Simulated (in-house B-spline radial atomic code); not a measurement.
# Fm¹⁸⁺: ionisation energy by several methods

Aim: the ionisation energy of Fm¹⁸⁺ by several methods, each as the difference of two self-consistent energies (Fm¹⁸⁺ and the next ion, [Xe] 4f14 5d10 5f1 6s2).

Program: in-house B-spline radial atomic code version 1. Level of theory: scalar-relativistic (X2C), several functionals, spin-polarised; spherical all-electron atom at the radial basis limit. These are calculated values, not measurements, unless marked.

## (1) What is computed

```
element       : fermium (Z = 100)
charge        : +18
electrons     : 82
configuration : [Xe] 4f14 5d10 5f2 6s2
nucleus       : Fermi, rms radius 5.885 fm
```

The outer shells:

[Xe] 4f14 5d10 5f2 6s2
```
[Xe] core
4f [↑↓][↑↓][↑↓][↑↓][↑↓][↑↓][↑↓]
5d [↑↓][↑↓][↑↓][↑↓][↑↓]
5f [↑ ][↑ ][  ][  ][  ][  ][  ]
6s [↑↓]
```

Where spins are not typed, each open shell is filled with up spins first.

## (2) OLYP

Settings of the run:

```ini
Z = 100
electrons = 82.0
configuration = [Xe] 4f14 5d10 5f2 6s2
hamiltonian = x2c
method = optx,lyp
spin_polarised = True
nucleus = fermi
rms_radius = 5.885171946257791
mass_number = 257
atomic_mass = 257.095105419
speed_of_light = 137.035999084
```

From the run's result record (rounded, not every field):

```text
{
  "status": "converged",
  "scf [iteration, energy, orbital gradient]": [
    [1, -34612.3609788, 2.78],
    [2, -34645.037199, 0.864],
    [3, -34653.4606653, 0.232],
    [4, -34653.9389224, 0.0759],
    [5, -34653.9751659, 0.0249],
    [6, -34653.9808232, 0.00846],
    [7, -34653.9813798, 9.68e-05],
    [8, -34653.9813799, 8.68e-06],
    [9, -34653.9813799, 3.34e-07]
  ],
  "energy [hartree]": {"total": -34653.9813799, "kinetic": 44705.9947746, "nuclear": -90425.338205, "coulomb": 11631.6693755, "xc": -566.307324992},
  "orbitals [hartree, bohr; first row names the columns]": [
    ["name", "occ", "eps", "<r>", "<r^2>", "<1/r>", "r_max"],
    ["1s up", 1.0, -5225.9458, 0.011008, 0.00017845, 170.99, 0.0057979],
    ["1s down", 1.0, -5225.9461, 0.011008, 0.00017845, 170.99, 0.0057979],
    ["2s up", 1.0, -1021.2312, 0.049195, 0.0029465, 41.54, 0.042007],
    ["2s down", 1.0, -1021.2303, 0.049195, 0.0029465, 41.54, 0.042007],
    ["2p up", 3.0, -832.87795, 0.047117, 0.0027447, 27.81, 0.036053],
    ["2p down", 3.0, -832.87721, 0.047117, 0.0027447, 27.81, 0.036053],
    ["3s up", 1.0, -275.35395, 0.12934, 0.019323, 14.395, 0.12053],
    ["3s down", 1.0, -275.33455, 0.12934, 0.019322, 14.396, 0.12052],
    ["3p up", 3.0, -223.81603, 0.13486, 0.021238, 10.83, 0.12452],
    ["3p down", 3.0, -223.7956, 0.13486, 0.021237, 10.831, 0.12451],
    ["3d up", 5.0, -180.98247, 0.12447, 0.018107, 9.6205, 0.10267],
    ["3d down", 5.0, -180.96595, 0.12447, 0.018106, 9.6209, 0.10267],
    ["4s up", 1.0, -83.781604, 0.27881, 0.087945, 6.0302, 0.26736],
    ["4s down", 1.0, -83.76929, 0.27882, 0.087948, 6.0295, 0.26737],
    ["4p up", 3.0, -66.850735, 0.30224, 0.1039, 4.806, 0.28805],
    ["4p down", 3.0, -66.839718, 0.30223, 0.10389, 4.8059, 0.28807],
    ["4d up", 5.0, -50.720246, 0.31389, 0.11333, 4.241, 0.29187],
    ["4d down", 5.0, -50.70768, 0.31385, 0.11329, 4.2411, 0.29189],
    ["5s up", 1.0, -29.735396, 0.55979, 0.35002, 2.7243, 0.54106],
    ["5s down", 1.0, -29.67725, 0.55923, 0.34934, 2.7283, 0.54073],
    ["5p up", 3.0, -24.106557, 0.6237, 0.43547, 2.2399, 0.59961],
    ["5p down", 3.0, -24.035883, 0.62295, 0.43447, 2.2435, 0.59912],
    ["4f up", 7.0, -35.015933, 0.30303, 0.10648, 3.887, 0.24872],
    ["4f down", 7.0, -34.996767, 0.30297, 0.10643, 3.8872, 0.24877],
    ["5d up", 5.0, -18.3602, 0.69909, 0.55031, 1.9155, 0.66236],
    ["5d down", 5.0, -18.278712, 0.69818, 0.54902, 1.9188, 0.66157],
    ["5f up", 2.0, -12.881693, 0.80566, 0.73851, 1.5922, 0.73971],
    ["6s up", 1.0, -13.877311, 1.0426, 1.2054, 1.3764, 1.0288],
    ["6s down", 1.0, -13.79266, 1.0455, 1.2121, 1.3714, 1.0295]
  ],
  "sum_r [bohr^k]": {"-1": 963.6325, "1": 28.01214, "2": 16.49292},
  "radius_at_0.001 [bohr]": 2.027,
  "radius_enclosing [bohr]": {"0.5": 0.2587, "0.9": 0.7543, "0.99": 1.237},
  "slater [hartree]": {
    "F0(5f up,5f up)": 1.1142,
    "F2(5f up,5f up)": 0.58186,
    "F4(5f up,5f up)": 0.39429,
    "F6(5f up,5f up)": 0.29565,
    "F0(5f up,6s up)": 0.94789,
    "G3(5f up,6s up)": 0.23583,
    "F0(5f up,6s down)": 0.9462,
    "F0(6s up,6s up)": 0.85909,
    "F0(6s up,6s down)": 0.85794,
    "F0(6s down,6s down)": 0.85679
  },
  "ionisation_energy [hartree]": 13.3790339
}
```

Wall time 0.24 s (1 thread, shared host).

The run also solves the next ion with the same method; the record keeps the difference, ionisation_energy. radius_at_0.001 is where the density falls to 0.001 electrons per bohr³.

Radial density 4πr²n(r) and radial functions P(r) = rR(r):

```csv
r (bohr),4πr²n,5f up,6s down
0.00131,75.87,0.0000,0.1841
0.00199,105.5,0.0000,0.2127
0.00302,136.5,0.0000,0.2326
0.00459,159.4,0.0000,0.2310
0.00696,161.1,0.0001,0.1888
0.0106,140.4,0.0004,0.0844
0.0161,129.4,0.0018,-0.0821
0.0244,166.5,0.0072,-0.2495
0.0370,202.4,0.0269,-0.2653
0.0562,166.0,0.0898,0.0157
0.0853,179.8,0.2485,0.3733
0.130,174.9,0.5272,0.1475
0.197,127.2,0.7264,-0.4970
0.299,132.9,0.3981,-0.0872
0.453,55.74,-0.5464,0.7585
0.688,41.16,-1.2503,-0.2572
1.05,10.98,-0.9156,-1.2341
1.59,0.7375,-0.2451,-0.5113
2.41,0.003559,-0.0166,-0.0390
3.66,7.587e-08,-0.0001,-0.0002
```

Clear maxima of the radial density (full grid of the record): 0.0056, 0.037, 0.10, 0.24 bohr.

## (3) revTPSS

Settings: those of step 2 with these lines changed.

```diff
@@ -4,3 +4,3 @@
 hamiltonian = x2c
-method = optx,lyp
+method = revtpss,revtpss
 spin_polarised = True
```

Results of the run:

```text
{
  "status": "converged",
  "scf [iteration, energy, orbital gradient]": [
    [1, -34639.0035019, 0.161],
    [2, -34639.0084844, 0.00232],
    [3, -34639.0085166, 0.000763],
    [4, -34639.0085179, 0.000333],
    [5, -34639.008518, 5e-05],
    [6, -34639.008518, 1.8e-05],
    [7, -34639.008518, 6.44e-06],
    [8, -34639.008518, 3.02e-06],
    [9, -34639.008518, 5.25e-07]
  ],
  "energy [hartree]": {"total": -34639.008518, "kinetic": 44682.0526192, "nuclear": -90392.4417407, "coulomb": 11622.4247034, "xc": -551.044099927},
  "orbitals [hartree, bohr; first row names the columns]": [
    ["name", "occ", "eps", "<r>"],
    ["1s up", 1.0, -5229.12, 0.011004],
    ["1s down", 1.0, -5229.1202, 0.011004],
    ["2s up", 1.0, -1021.1918, 0.049187],
    ["2s down", 1.0, -1021.1914, 0.049187],
    ["2p up", 3.0, -832.51669, 0.047119],
    ["2p down", 3.0, -832.5163, 0.047119],
    ["3s up", 1.0, -275.25881, 0.12932],
    ["3s down", 1.0, -275.24227, 0.12932],
    ["3p up", 3.0, -223.63256, 0.13488],
    ["3p down", 3.0, -223.61423, 0.13487],
    ["3d up", 5.0, -180.71951, 0.12454],
    ["3d down", 5.0, -180.70434, 0.12453],
    ["4s up", 1.0, -83.749301, 0.27888],
    ["4s down", 1.0, -83.739111, 0.27889],
    ["4p up", 3.0, -66.795016, 0.3023],
    ["4p down", 3.0, -66.786618, 0.3023],
    ["4d up", 5.0, -50.623221, 0.31409],
    ["4d down", 5.0, -50.612701, 0.31407],
    ["5s up", 1.0, -29.689919, 0.56085],
    ["5s down", 1.0, -29.639992, 0.56034],
    ["5p up", 3.0, -24.074773, 0.62472],
    ["5p down", 3.0, -24.010375, 0.62403],
    ["4f up", 7.0, -34.898348, 0.30339],
    ["4f down", 7.0, -34.879943, 0.30334],
    ["5d up", 5.0, -18.320075, 0.70026],
    ["5d down", 5.0, -18.24113, 0.69953],
    ["5f up", 2.0, -12.828933, 0.80749],
    ["6s up", 1.0, -13.844338, 1.0434],
    ["6s down", 1.0, -13.765208, 1.0461]
  ],
  "sum_r [bohr^k]": {"-1": 963.2674, "1": 28.04659, "2": 16.53898},
  "ionisation_energy [hartree]": 13.3247367
}
```

Wall time 0.35 s (1 thread, shared host).

Meta-GGA runs start from a PBE run whose iterations are not counted.

## (4) PBE

Settings: those of step 3 with these lines changed.

```diff
@@ -4,3 +4,3 @@
 hamiltonian = x2c
-method = revtpss,revtpss
+method = pbe,pbe
 spin_polarised = True
```

Results of the run:

```text
{
  "status": "converged",
  "scf [iteration, energy, orbital gradient]": [
    [1, -34602.6367226, 2.77],
    [2, -34634.849366, 0.852],
    [3, -34643.1311584, 0.234],
    [4, -34643.6021477, 0.0706],
    [5, -34643.6378816, 0.0242],
    [6, -34643.6434594, 0.00837],
    [7, -34643.6440168, 0.000113],
    [8, -34643.6440169, 4.98e-06],
    [9, -34643.6440169, 2.18e-07]
  ],
  "energy [hartree]": {"total": -34643.6440169, "kinetic": 44695.8736827, "nuclear": -90407.2643551, "coulomb": 11623.4792984, "xc": -555.732642983},
  "orbitals [hartree, bohr; first row names the columns]": [
    ["name", "occ", "eps", "<r>"],
    ["1s up", 1.0, -5226.7359, 0.011006],
    ["1s down", 1.0, -5226.7361, 0.011006],
    ["2s up", 1.0, -1020.8833, 0.049193],
    ["2s down", 1.0, -1020.8828, 0.049193],
    ["2p up", 3.0, -832.46491, 0.047116],
    ["2p down", 3.0, -832.46442, 0.047116],
    ["3s up", 1.0, -275.14393, 0.12934],
    ["3s down", 1.0, -275.12543, 0.12934],
    ["3p up", 3.0, -223.59385, 0.13487],
    ["3p down", 3.0, -223.57433, 0.13487],
    ["3d up", 5.0, -180.71663, 0.12452],
    ["3d down", 5.0, -180.70104, 0.12451],
    ["4s up", 1.0, -83.678908, 0.27888],
    ["4s down", 1.0, -83.667977, 0.27889],
    ["4p up", 3.0, -66.750488, 0.30232],
    ["4p down", 3.0, -66.741233, 0.30231],
    ["4d up", 5.0, -50.60656, 0.31408],
    ["4d down", 5.0, -50.595983, 0.31405],
    ["5s up", 1.0, -29.669693, 0.56019],
    ["5s down", 1.0, -29.61349, 0.55962],
    ["5p up", 3.0, -24.049315, 0.62419],
    ["5p down", 3.0, -23.980296, 0.62354],
    ["4f up", 7.0, -34.898495, 0.30336],
    ["4f down", 7.0, -34.881175, 0.30331],
    ["5d up", 5.0, -18.305601, 0.70019],
    ["5d down", 5.0, -18.227628, 0.69962],
    ["5f up", 2.0, -12.838083, 0.80844],
    ["6s up", 1.0, -13.862568, 1.0449],
    ["6s down", 1.0, -13.794451, 1.047]
  ],
  "sum_r [bohr^k]": {"-1": 963.4553, "1": 28.04603, "2": 16.54139},
  "ionisation_energy [hartree]": 13.3350907
}
```

Wall time 0.2 s (1 thread, shared host).

## (5) All methods side by side

| method | rung | total energy (hartree) | ΔSCF (eV) | −ε highest (eV) | ΔSCF less tabulated (eV) |
| --- | --- | --- | --- | --- | --- |
| OLYP | GGA | -34653.9814 | 364.06 | 350.53 (5f up) | -12.94 |
| PBE | GGA | -34643.6440 | 362.87 | 349.34 (5f up) | -14.13 |
| revTPSS | meta-GGA | -34639.0085 | 362.58 | 349.09 (5f up) | -14.42 |

The tabulated ionisation energy is 377 ± 19 eV (tabulated theoretical; NIST Atomic Spectra Database). OLYP comes nearest (-12.94 eV) and revTPSS is farthest (-14.42 eV, 3.8 %). The table's own uncertainty is as large as these misses, so the order means little. All methods miss on the same side by much the same amount, which points to something that they share. Relativistic terms that these runs lack can be as large as the gaps between close methods, so the nearest may be so by luck. PBE is off by -14.13 eV. Spin-orbit coupling is left out. Open shells are averaged (over orientations, and over spins where the run is restricted), while tables refer to the lowest levels. For the semilocal functionals minus the highest level recovers only 96 % of their own ΔSCF value, a mark of self-interaction.

Members of this set that are not shown: 1 did not converge; 3 used exact exchange with fractional occupations of an open shell, which is unsound here.

What each method cost (CPU seconds, one thread, shared host; runs marked * also made radial tables):

| method | CPU time | miss (eV) |
| --- | --- | --- |
| PBE | 0.2 s | -14.13 |
| OLYP* | 0.24 s | -12.94 |
| revTPSS | 0.35 s | -14.42 |
